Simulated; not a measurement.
**Ga: from the listed structure to its properties**

The task, for Ga: relax cell and atoms, compute bands, density of states and charges and compare with the cell as listed.

Method: DFT PBEsol, scalar-relativistic, plane waves, PAW.

## 1. The system as given

The structure is orthorhombic, space group Cmce (No. 64). Conventional cell: a = 4.523 Å, b = 7.661 Å, c = 4.524 Å, α = 90.00°, β = 90.00°, γ = 90.00°. Ga (site symmetry m) is surrounded by 7 Ga at 2.48 to 2.79 Å.

As a file:

```cif
data_structure
_symmetry_space_group_name_H-M 'Cmce'
_symmetry_Int_Tables_number 64
_cell_length_a 4.5230
_cell_length_b 7.6610
_cell_length_c 4.5240
_cell_angle_alpha 90.000
_cell_angle_beta 90.000
_cell_angle_gamma 90.000
_cell_volume 156.76
loop_
_atom_site_label
_atom_site_type_symbol
_atom_site_symmetry_multiplicity
_atom_site_Wyckoff_symbol
_atom_site_fract_x
_atom_site_fract_y
_atom_site_fract_z
_atom_site_occupancy
Ga1 Ga 8 f 0.50000 0.65490 0.08100 1
```

The structure comes from the Crystallography Open Database.

## 2. Quick check of gap, pressure and forces

input.yaml reads:

```yaml
crystal:
  lattice:
    - [2.2615, -3.8305, 0.0]
    - [2.2615, 3.8305, 0.0]
    - [0.0, 0.0, 4.524]
  atoms:
    - { symbol: Ga, position: [0.8451, 0.1549, 0.081] }
    - { symbol: Ga, position: [0.6549, 0.3451, 0.581] }
    - { symbol: Ga, position: [0.1549, 0.8451, 0.919] }
    - { symbol: Ga, position: [0.3451, 0.6549, 0.419] }
basis:
  ecutwfc: 420
kpoints:
  mp_grid: { grid: [6, 6, 4] }
hamiltonian:
  xc: pbesol
scf:
  occupations: { method: gaussian, width: 0.1 }
output:
  forces: true
  stress: true
  eigenvalues: true
```

The run is started by

```
> dft run input.yaml --threads 1 --pin off --max-ram 2560MiB --backend cpu --events-out ev --progress --plain --runs-dir out
```

The log of the run, shortened:

```text
[...]
SCF converged after 7 iterations
Free energy (F): -14972.850999 eV
[...]
E sigma→0 (E₀):  -14972.848840 eV
Entropy (-TS):   -0.004320 eV (-1.080 meV/atom)
Fermi energy:    8.844168 eV
[...]
--- Forces (eV/Å), atoms counted from 1 ---
  atom   1  Ga     0.00000000     0.14665613     0.04615421
  atom   2  Ga    -0.00000000    -0.14665613     0.04615421
  atom   3  Ga    -0.00000000    -0.14665613    -0.04615421
  atom   4  Ga     0.00000000     0.14665613    -0.04615421
[...]
--- Stress (GPa, compression-positive) ---
       -2.014409       0.000000       0.000000
        0.000000      -1.133240       0.000000
        0.000000       0.000000      -1.327312
  P = ⅓ Tr σ = -1.4917 GPa (-14.917 kbar)
--- Band table (eV; the first three rows and the last of 39) ---
[...]
```

It took 5.1 s on 1 thread of Arm Neoverse V2, shared host; peak memory 0.35 GiB.

Read-out: pressure -1.5 GPa, largest force 0.15 eV/Å, gap on this mesh none (metal). The gap decides the next run's mesh: 12×12×10 points.

## 3. Relaxing cell and atoms

Edit input.yaml of step 2 so:

```diff
@@ -13,3 +13,3 @@
 kpoints:
-  mp_grid: { grid: [6, 6, 4] }
+  mp_grid: { grid: [12, 12, 10] }
 hamiltonian:
@@ -22 +22,6 @@
   eigenvalues: true
+relax:
+  adjacent_minimum: "off"
+  f_tol: 0.005
+  max_steps: 80
+  cell: { stress_tol: 0.05 }
```

The run is started by

```
> dft run input.yaml --threads 1 --pin off --max-ram 2560MiB --backend cpu --events-out ev --progress --plain --runs-dir out
```

The log of the run:

```text
Warning: RAYON_NUM_THREADS=1 ignored (pool sized by the plan → 1); use --threads N
Engine: dft, aarch64-unknown-linux-gnu
Pseudopotentials: kind: paw
Pseudopotential: Ga, paw, valence charge 13, recommended cutoff 420 eV (normal), Ga.paw
Functional definition: PBEsol
  exchange = pbesol_x
  correlation = pbesol_c
Crystal: 4 atoms, lattice volume = 78.380 Å³
Basis set: ecut = 420 eV, 1517 PW (Γ), exchange–correlation on 60×60×64 points (8 copies of the dense FFT grid, shifted against one another)
Bands: 32, of which v1, the nominal top of the filled ones, is band 26 counted from 1 (25 counted from 0)
Symmetry: 8 space group operations
Space group: Cmce (ITA 64), of the structure as read, at distance tolerance 4.3e-5 Å
k-points: 258 of 1440
Non-local potential: Ga, projectors of the file, l = 0: 2, l = 1: 2, l = 2: 3, l = 3: 1
PAW form: soft (Blöchl's): semilocal exchange-correlation on the pseudo side does not see the compensation charge
PAW frozen core: Ga, regenerated for the run's functional, and the local potential with it (the file was generated under x = pbe(κ = 0.804, μ = 0.2195149727645171), c = pbe(β = 0.06672455060314922))
PAW one-centre angular grid: Ga, 590 points (default); XC on 64 Gauss nodes
Initial density: superposition of atomic densities (neutral atoms: chi_scale 0, normalization atom), corrected by the library's trained network
Initial wavefunctions: pseudopotential atomic-orbital guess
Functional: x = pbesol(κ = 0.804, μ = 0.12345679012345678), c = pbesol(β = 0.046)
SCF iter   1: F=—  HF=-14972.804100 eV  |F-HF|=—  |Δ(HF+E_count)|=         —  Δρ=1.92e-3  dr2=2.61e-3  ethr=1.77e-3  ⟨swp⟩=5.6  Hψ=31775  notcnv=0
preconditioner: auto → Kerker (q_TF=auto, 2.548 Å⁻¹)  [metal: Δε(μ)=0.013 eV  Ē_g=16.043 eV  σ=0.100 eV  W_gap=0.07  n_scr=20 (ndim 8)  ℏωp=30.2 eV  f_vac=0.006  D(μ)=0.83/eV (n_scr^D=0)]
SCF iter   2: F=—  HF=-14972.800098 eV  |F-HF|=—  |Δ(HF+E_count)|=   4.00e-3  Δρ=1.24e-3  dr2=1.20e-3  ethr=5.02e-6  ⟨swp⟩=2.0  Hψ=15597  notcnv=0
SCF iter   3: F=—  HF=-14972.799930 eV  |F-HF|=—  |Δ(HF+E_count)|=   1.68e-4  Δρ=3.64e-4  dr2=1.79e-4  ethr=2.30e-6  ⟨swp⟩=2.0  Hψ=14321  notcnv=0
SCF iter   4: F=—  HF=-14972.799943 eV  |F-HF|=—  |Δ(HF+E_count)|=   1.35e-5  Δρ=3.15e-4  dr2=8.58e-5  ethr=3.44e-7  ⟨swp⟩=2.0  Hψ=14253  notcnv=0
SCF iter   5: F=—  HF=-14972.799894 eV  |F-HF|=—  |Δ(HF+E_count)|=   4.90e-5  Δρ=2.11e-4  dr2=1.78e-5  ethr=1.65e-7  ⟨swp⟩=2.0  Hψ=14616  notcnv=0
SCF iter   6: F=—  HF=-14972.799891 eV  |F-HF|=—  |Δ(HF+E_count)|=   3.16e-6  Δρ=5.32e-5  dr2=1.49e-6  ethr=3.41e-8  ⟨swp⟩=2.0  Hψ=13056  notcnv=0
SCF iter   7: F=-14972.799890 eV  HF=-14972.799891 eV  |F-HF|=1.19e-7  |Δ(HF+E_count)|=   6.66e-7  Δρ=1.38e-5  dr2=9.01e-8  ethr=1.92e-10  ⟨swp⟩=5.9  Hψ=41538  notcnv=0
SCF 1 converged in 7 iterations: F = -14972.799890 eV  dr2 = 9.01e-8
relax step   1: F+E_penalty+E_count = -14972.79989048 eV  Δ(F+E_penalty+E_count) = +0.000e0 eV  max|allowed force component| = 1.532e-1 eV/Å  Δτ_max = 0.0000 Å  P = -1.560 GPa  Ω = 78.380 Å³  (7 SCF iters, dr2 threshold 1.00e-7 eV, accepted)
Crystal: 4 atoms, lattice volume = 76.418 Å³
Basis set: ecut = 420 eV, 1509 PW (Γ), exchange–correlation on 60×60×64 points (8 copies of the dense FFT grid, shifted against one another)
Initial density: handed on by an earlier stage of this run
Initial wavefunctions: those handed on with the density
iter 1 solved again at ethr=1.61e-6 eV; its pass at ethr=3.10e-3 eV (dr2=8.38e-4 eV) is discarded
SCF iter   1: F=—  HF=-14972.814449 eV  |F-HF|=—  |Δ(HF+E_count)|=         —  Δρ=1.45e-3  dr2=8.60e-4  ethr=1.61e-6  ⟨swp⟩=1.9  Hψ=45380  notcnv=0
preconditioner: auto → Kerker (q_TF=auto, 2.559 Å⁻¹)  [metal: Δε(μ)=0.023 eV  Ē_g=16.191 eV  σ=0.100 eV  W_gap=0.13  n_scr=20 (ndim 8)  ℏωp=30.6 eV  f_vac=0.001  D(μ)=0.75/eV (n_scr^D=0)]
SCF iter   2: F=—  HF=-14972.814343 eV  |F-HF|=—  |Δ(HF+E_count)|=   1.06e-4  Δρ=8.22e-4  dr2=2.98e-4  ethr=1.61e-6  ⟨swp⟩=2.0  Hψ=13450  notcnv=0
SCF iter   3: F=—  HF=-14972.814337 eV  |F-HF|=—  |Δ(HF+E_count)|=   6.55e-6  Δρ=3.00e-4  dr2=5.80e-5  ethr=5.73e-7  ⟨swp⟩=2.0  Hψ=13415  notcnv=0
SCF iter   4: F=—  HF=-14972.814308 eV  |F-HF|=—  |Δ(HF+E_count)|=   2.90e-5  Δρ=1.00e-4  dr2=6.55e-6  ethr=1.12e-7  ⟨swp⟩=2.0  Hψ=14500  notcnv=0
SCF iter   5: F=—  HF=-14972.814308 eV  |F-HF|=—  |Δ(HF+E_count)|=   6.17e-7  Δρ=2.01e-5  dr2=6.10e-7  ethr=1.26e-8  ⟨swp⟩=2.0  Hψ=9810  notcnv=0
SCF iter   6: F=-14972.814308 eV  HF=-14972.814308 eV  |F-HF|=2.20e-8  |Δ(HF+E_count)|=   2.19e-8  Δρ=8.33e-6  dr2=9.04e-8  ethr=7.69e-10  ⟨swp⟩=4.1  Hψ=29307  notcnv=0
SCF 2 converged in 6 iterations: F = -14972.814308 eV  dr2 = 9.04e-8
relax step   2: F+E_penalty+E_count = -14972.81430829 eV  Δ(F+E_penalty+E_count) = -1.442e-2 eV  max|allowed force component| = 1.650e-2 eV/Å  Δτ_max = 0.0117 Å  P = -0.104 GPa  Ω = 76.418 Å³  energy of the carried Pulay correction = +4.719e-4 eV  (6 SCF iters, dr2 threshold 4.00e-7 eV, accepted)
Crystal: 4 atoms, lattice volume = 76.248 Å³
iter 1 solved again at ethr=4.88e-8 eV; its pass at ethr=3.10e-3 eV (dr2=2.54e-5 eV) is discarded
SCF iter   1: F=—  HF=-14972.814622 eV  |F-HF|=—  |Δ(HF+E_count)|=         —  Δρ=2.44e-4  dr2=2.14e-5  ethr=4.88e-8  ⟨swp⟩=3.0  Hψ=44753  notcnv=0
preconditioner: auto → Kerker (q_TF=auto, 2.560 Å⁻¹)  [metal: Δε(μ)=0.021 eV  Ē_g=16.215 eV  σ=0.100 eV  W_gap=0.12  n_scr=20 (ndim 8)  ℏωp=30.7 eV  f_vac=0.002  D(μ)=0.73/eV (n_scr^D=0)]
SCF iter   2: F=—  HF=-14972.814621 eV  |F-HF|=—  |Δ(HF+E_count)|=   1.25e-6  Δρ=1.40e-4  dr2=8.48e-6  ethr=4.11e-8  ⟨swp⟩=1.0  Hψ=8256  notcnv=0
SCF iter   3: F=—  HF=-14972.814621 eV  |F-HF|=—  |Δ(HF+E_count)|=   4.29e-7  Δρ=3.42e-5  dr2=7.36e-7  ethr=1.63e-8  ⟨swp⟩=2.1  Hψ=14771  notcnv=0
SCF iter   4: F=—  HF=-14972.814620 eV  |F-HF|=—  |Δ(HF+E_count)|=   6.11e-7  Δρ=1.70e-5  dr2=1.45e-7  ethr=1.41e-9  ⟨swp⟩=2.0  Hψ=14963  notcnv=0
SCF iter   5: F=-14972.814620 eV  HF=-14972.814620 eV  |F-HF|=4.64e-9  |Δ(HF+E_count)|=   2.15e-9  Δρ=3.30e-6  dr2=1.43e-8  ethr=1.29e-10  ⟨swp⟩=4.0  Hψ=29186  notcnv=0
SCF 3 converged in 5 iterations: F = -14972.814620 eV  dr2 = 1.43e-8
relax step   3: F+E_penalty+E_count = -14972.81462005 eV  Δ(F+E_penalty+E_count) = -3.118e-4 eV  max|allowed force component| = 8.820e-3 eV/Å  Δτ_max = 0.0029 Å  P = +0.010 GPa  Ω = 76.248 Å³  energy of the carried Pulay correction = +5.136e-4 eV  (5 SCF iters, dr2 threshold 6.70e-8 eV, accepted)
Crystal: 4 atoms, lattice volume = 76.232 Å³
iter 1 solved again at ethr=1.63e-8 eV; its pass at ethr=3.10e-3 eV (dr2=8.49e-6 eV) is discarded
SCF iter   1: F=—  HF=-14972.814699 eV  |F-HF|=—  |Δ(HF+E_count)|=         —  Δρ=1.76e-4  dr2=8.58e-6  ethr=1.63e-8  ⟨swp⟩=2.1  Hψ=38752  notcnv=0
preconditioner: auto → Kerker (q_TF=auto, 2.560 Å⁻¹)  [metal: Δε(μ)=0.022 eV  Ē_g=16.218 eV  σ=0.100 eV  W_gap=0.12  n_scr=20 (ndim 8)  ℏωp=30.7 eV  f_vac=0.002  D(μ)=0.73/eV (n_scr^D=0)]
SCF iter   2: F=—  HF=-14972.814697 eV  |F-HF|=—  |Δ(HF+E_count)|=   2.77e-6  Δρ=9.92e-5  dr2=3.38e-6  ethr=1.63e-8  ⟨swp⟩=1.0  Hψ=8256  notcnv=0
SCF iter   3: F=—  HF=-14972.814698 eV  |F-HF|=—  |Δ(HF+E_count)|=   1.53e-6  Δρ=1.33e-5  dr2=8.71e-8  ethr=6.49e-9  ⟨swp⟩=2.6  Hψ=14761  notcnv=0
SCF iter   4: F=—  HF=-14972.814698 eV  |F-HF|=—  |Δ(HF+E_count)|=   3.69e-8  Δρ=7.13e-6  dr2=2.26e-8  ethr=1.68e-10  ⟨swp⟩=2.0  Hψ=14881  notcnv=0
SCF iter   5: F=-14972.814698 eV  HF=-14972.814698 eV  |F-HF|=2.71e-9  |Δ(HF+E_count)|=   5.11e-9  Δρ=2.74e-6  dr2=4.51e-9  ethr=1.39e-11  ⟨swp⟩=4.0  Hψ=29460  notcnv=0
SCF 4 converged in 5 iterations: F = -14972.814698 eV  dr2 = 4.51e-9
relax step   4: F+E_penalty+E_count = -14972.81469809 eV  Δ(F+E_penalty+E_count) = -7.804e-5 eV  max|allowed force component| = 5.221e-3 eV/Å  Δτ_max = 0.0023 Å  P = +0.019 GPa  Ω = 76.232 Å³  energy of the carried Pulay correction = +5.173e-4 eV  (5 SCF iters, dr2 threshold 7.25e-9 eV, accepted)
Crystal: 4 atoms, lattice volume = 76.251 Å³
iter 1 solved again at ethr=1.91e-8 eV; its pass at ethr=3.10e-3 eV (dr2=9.95e-6 eV) is discarded
SCF iter   1: F=—  HF=-14972.814727 eV  |F-HF|=—  |Δ(HF+E_count)|=         —  Δρ=1.96e-4  dr2=1.00e-5  ethr=1.91e-8  ⟨swp⟩=2.2  Hψ=38782  notcnv=0
preconditioner: auto → Kerker (q_TF=auto, 2.560 Å⁻¹)  [metal: Δε(μ)=0.024 eV  Ē_g=16.217 eV  σ=0.100 eV  W_gap=0.13  n_scr=20 (ndim 8)  ℏωp=30.7 eV  f_vac=0.002  D(μ)=0.73/eV (n_scr^D=0)]
SCF iter   2: F=—  HF=-14972.814724 eV  |F-HF|=—  |Δ(HF+E_count)|=   3.04e-6  Δρ=1.11e-4  dr2=3.98e-6  ethr=1.91e-8  ⟨swp⟩=1.0  Hψ=8256  notcnv=0
SCF iter   3: F=—  HF=-14972.814723 eV  |F-HF|=—  |Δ(HF+E_count)|=   2.87e-7  Δρ=1.26e-5  dr2=7.13e-8  ethr=7.65e-9  ⟨swp⟩=1.3  Hψ=8394  notcnv=0
SCF iter   4: F=—  HF=-14972.814723 eV  |F-HF|=—  |Δ(HF+E_count)|=   9.66e-9  Δρ=6.92e-6  dr2=2.29e-8  ethr=1.37e-10  ⟨swp⟩=2.0  Hψ=14975  notcnv=0
SCF iter   5: F=—  HF=-14972.814723 eV  |F-HF|=—  |Δ(HF+E_count)|=   2.20e-8  Δρ=1.86e-6  dr2=3.30e-9  ethr=4.41e-11  ⟨swp⟩=2.0  Hψ=14928  notcnv=0
SCF iter   6: F=-14972.814723 eV  HF=-14972.814723 eV  |F-HF|=1.16e-10  |Δ(HF+E_count)|=  1.87e-10  Δρ=4.50e-7  dr2=2.08e-10  ethr=3.28e-12  ⟨swp⟩=4.0  Hψ=29017  notcnv=0
SCF 5 converged in 6 iterations: F = -14972.814723 eV  dr2 = 2.08e-10
relax step   5: F+E_penalty+E_count = -14972.81472336 eV  Δ(F+E_penalty+E_count) = -2.527e-5 eV  max|allowed force component| = 7.567e-4 eV/Å  Δτ_max = 0.0026 Å  P = +0.003 GPa  Ω = 76.251 Å³  energy of the carried Pulay correction = +5.126e-4 eV  (6 SCF iters, dr2 threshold 1.70e-9 eV, accepted)
Initial wavefunctions: pseudopotential atomic-orbital guess (no wavefunctions were taken with the density)
iter 1 solved again at ethr=4.30e-7 eV; its pass at ethr=3.10e-3 eV (dr2=2.24e-4 eV) is discarded
SCF iter   1: F=—  HF=-14972.814197 eV  |F-HF|=—  |Δ(HF+E_count)|=         —  Δρ=3.18e-5  dr2=2.83e-7  ethr=4.30e-7  ⟨swp⟩=2.3  Hψ=47329  notcnv=0
eigensolver tolerance schedule: the retry pair's looser diagonalisation over-reported the residual by 789.61 of it (diagonalisation noise at 0.12 of the residual, at the tolerance the schedule requests for it); recorded, not acted on — ethr = c·dr2/N_el stays at c = 1.0e-1
SCF iter   2: F=—  HF=-14972.814196 eV  |F-HF|=—  |Δ(HF+E_count)|=   5.05e-7  Δρ=3.54e-5  dr2=4.51e-7  ethr=5.44e-10  ⟨swp⟩=2.2  Hψ=15495  notcnv=0
SCF iter   3: F=—  HF=-14972.814196 eV  |F-HF|=—  |Δ(HF+E_count)|=   1.32e-8  Δρ=1.06e-5  dr2=4.47e-8  ethr=5.44e-10  ⟨swp⟩=2.0  Hψ=14207  notcnv=0
SCF iter   4: F=—  HF=-14972.814196 eV  |F-HF|=—  |Δ(HF+E_count)|=   5.07e-8  Δρ=1.84e-6  dr2=2.57e-9  ethr=8.59e-11  ⟨swp⟩=2.0  Hψ=14467  notcnv=0
SCF iter   5: F=—  HF=-14972.814196 eV  |F-HF|=—  |Δ(HF+E_count)|=   3.00e-9  Δρ=5.42e-7  dr2=1.29e-10  ethr=4.94e-12  ⟨swp⟩=2.0  Hψ=14978  notcnv=0
SCF iter   6: F=-14972.814196 eV  HF=-14972.814196 eV  |F-HF|=3.64e-12  |Δ(HF+E_count)|=  1.27e-11  Δρ=1.49e-7  dr2=2.09e-11  ethr=1.00e-12  ⟨swp⟩=4.0  Hψ=29425  notcnv=0
SCF 6 converged in 6 iterations: F = -14972.814196 eV  dr2 = 2.09e-11
relax step   6: F+E_penalty+E_count = -14972.81419609 eV  Δ(F+E_penalty+E_count) = +5.273e-4 eV  max|allowed force component| = 8.013e-4 eV/Å  Δτ_max = 0.0000 Å  P = +0.004 GPa  Ω = 76.251 Å³  stress off target by 7.06e-3 GPa  SCF on the basis re-selected at this cell (its energy is not comparable with the rows above)  (6 SCF iters)
basis re-selected at this cell: Δ(F+E_penalty+E_count) = +5.273e-4 eV, ΔP = +0.002 GPa vs the last step (what re-selecting the basis moved, of the pressure what is left beyond the Pulay correction that the steps carried, after the strain that the cell walked since its last selection, with what the two solves' SCF thresholds leave and, on support functions, any second-order correction that the steps lacked; it is no measure of the basis error at this ecutwfc). This SCF's stress stands 7.06e-3 GPa from its target on what of the cell is left free (relax.cell.stress_tol is 5.00e-2 GPa) and its largest allowed force component is 8.01e-4 eV/Å (relax.f_tol is 5.00e-3 eV/Å): within both
SCF converged after 6 iterations
Free energy (F): -14972.814196 eV
Harris-Foulkes:  -14972.814196 eV  (|F-HF|=3.64e-12)
Internal energy: -14972.810557 eV  (E = F + TS)
E sigma→0 (E₀):  -14972.812377 eV
Entropy (-TS):   -0.003639 eV (-0.910 meV/atom)
Fermi energy:    9.200978 eV
--- Per-component energies (eV) ---
  E_band       = -170.182342
  E_kinetic    = 462.931092
  E_local      = -7527.058834  (includes V_loc(G=0)·N_el)
  E_nonlocal   = 1695.351680
  E_hartree    = 3530.659722
  E_xc         = -276.084308
  E_vxc        = -234.609601  (∫ρ·V_xc dr)
  E_paw        = -7788.028299  (= ΣΔE_a)
  E_vpaw       = -1628.116110  (= ΣTr[D̂ρ^β])
  E_aug_tail   = -0.000436  (compensation charges beyond the density's cutoff)
  E_ewald      = -5074.033085
  E_core_change = 3.451911  (= ΣΔE_core)
  E_smearing   = -0.003639  (= −TS)
  E_closure    = 0.000000  (closes the sum)
  Σ components = -14972.814196   (vs F -14972.814196, Δ=0.00e0)
--- Forces (eV/Å), atoms counted from 1 ---
  atom   1  Ga    -0.00000000     0.00080127     0.00031145
  atom   2  Ga    -0.00000000    -0.00080127     0.00031145
  atom   3  Ga     0.00000000    -0.00080127    -0.00031145
  atom   4  Ga     0.00000000     0.00080127    -0.00031145
  max |Σ_I F_I| component: 0.00e0 eV/Å
--- Stress (GPa, compression-positive) ---
        0.007064       0.000000       0.000000
        0.000000       0.006677       0.000000
        0.000000       0.000000      -0.000314
  P = ⅓ Tr σ = 0.0045 GPa (0.045 kbar)
--- Band table (eV; the first three rows and the last of 258) ---
  k-point 0: bands = ["-5.9036", "-5.8936", "-5.8567", "-5.8400", "-5.8211", "-5.7965", "-5.7321", "-5.6759", "-5.6487", "-5.6327", "-5.6231", "-5.6157", "-5.5996", "-5.5607", "-5.5366", "-5.4815", "-5.4281", "-5.4189", "-5.3860", "-5.3068", "-2.0026", "5.0037", "5.4298", "7.4631", "7.5709", "8.4760", "10.1514", "10.2168", "10.3149", "14.4445", "14.6922", "15.9341"]
  k-point 1: bands = ["-5.8994", "-5.8982", "-5.8512", "-5.8452", "-5.8209", "-5.7922", "-5.7344", "-5.6981", "-5.6389", "-5.6325", "-5.6270", "-5.6136", "-5.5883", "-5.5542", "-5.5471", "-5.4721", "-5.4279", "-5.4183", "-5.3871", "-5.3101", "-1.9271", "3.9307", "6.5159", "7.5403", "7.6383", "8.5296", "10.0068", "10.3343", "10.5212", "13.7565", "14.1820", "15.3483"]
  k-point 2: bands = ["-5.9047", "-5.8824", "-5.8558", "-5.8507", "-5.8201", "-5.7876", "-5.7279", "-5.7233", "-5.6663", "-5.6616", "-5.5992", "-5.5849", "-5.5754", "-5.5550", "-5.5496", "-5.4544", "-5.4269", "-5.4175", "-5.3903", "-5.3201", "-1.7005", "2.7455", "7.6951", "7.7692", "7.8404", "8.6826", "9.9636", "10.3505", "10.9338", "12.9404", "13.3572", "14.2053"]
  k-point 257: bands = ["-5.9217", "-5.9217", "-5.8392", "-5.8392", "-5.8228", "-5.8228", "-5.7693", "-5.7693", "-5.6506", "-5.6506", "-5.5661", "-5.5661", "-5.5162", "-5.5162", "-5.5026", "-5.5026", "-5.4149", "-5.4149", "-5.3676", "-5.3676", "1.5610", "1.5610", "3.8140", "3.8140", "7.9281", "7.9281", "8.3076", "8.3076", "16.0369", "16.0369", "17.3016", "17.3016"]
--- Relaxed structure (5 steps of the walk, 5 accepted, 1 SCFs on fresh bases) ---
  F+E_penalty+E_count = -14972.81419609 eV   max|allowed force component| = 8.013e-4 eV/Å   (the final SCF, on the basis selected at the relaxed cell)
  cell:  # Å, volume = 76.2514 Å³
    - [2.2353010081211226, -3.7968229523631343, -1.3947800484436127e-33]
    - [2.2353010081211226, 3.7968229523631343, -1.827121702033488e-34]
    - [-1.5778409898648805e-33, 7.157544812895124e-34, 4.492226820127336]
  atoms:
    - { symbol: Ga, position: [0.8440003182998699, 0.15599968170013018, 0.08318941447373036] }
    - { symbol: Ga, position: [0.6559996817001301, 0.3440003182998699, 0.5831894144737304] }
    - { symbol: Ga, position: [0.15599968170013018, 0.8440003182998699, 0.9168105855262697] }
    - { symbol: Ga, position: [0.3440003182998699, 0.6559996817001301, 0.41681058552626965] }
```

It took 3.2 min on 1 thread of Arm Neoverse V2, shared host; peak memory 0.7 GiB.

Step by step:

```
step  E - E(step 1) (eV/cell)  largest force component (eV/Å)  pressure (GPa)  volume (Å³)
   1                   0.0000                          0.1532           -1.56        78.38
   2                  -0.0144                          0.0165           -0.10        76.42
   3                  -0.0147                          0.0088            0.01        76.25
   4                  -0.0148                          0.0052            0.02        76.23
   5                  -0.0148                          0.0008            0.00        76.25
   6                  -0.0143                          0.0008            0.00        76.25
```

Step 1 is the start. Step 6 repeats the geometry before it on a plane-wave basis chosen anew for that cell, so its energy need not be comparable with the rows above.

Lengths and angles in the start's conventional setting:

|  | before | after | change |
| --- | --- | --- | --- |
| a (Å) | 4.523 | 4.471 | -1.2 % |
| b (Å) | 7.661 | 7.594 | -0.9 % |
| c (Å) | 4.524 | 4.492 | -0.7 % |
| volume (Å³/atom) | 19.59 | 19.06 | -2.7 % |
| shortest distance (Å) | 2.484 | 2.484 | 0.0 % |
| space group (0.01 Å) | Cmce | Cmce | same |

The run keeps the 8 symmetry operations of the start, so it could not have lowered the symmetry.

(Continued in part 2 of 2.)
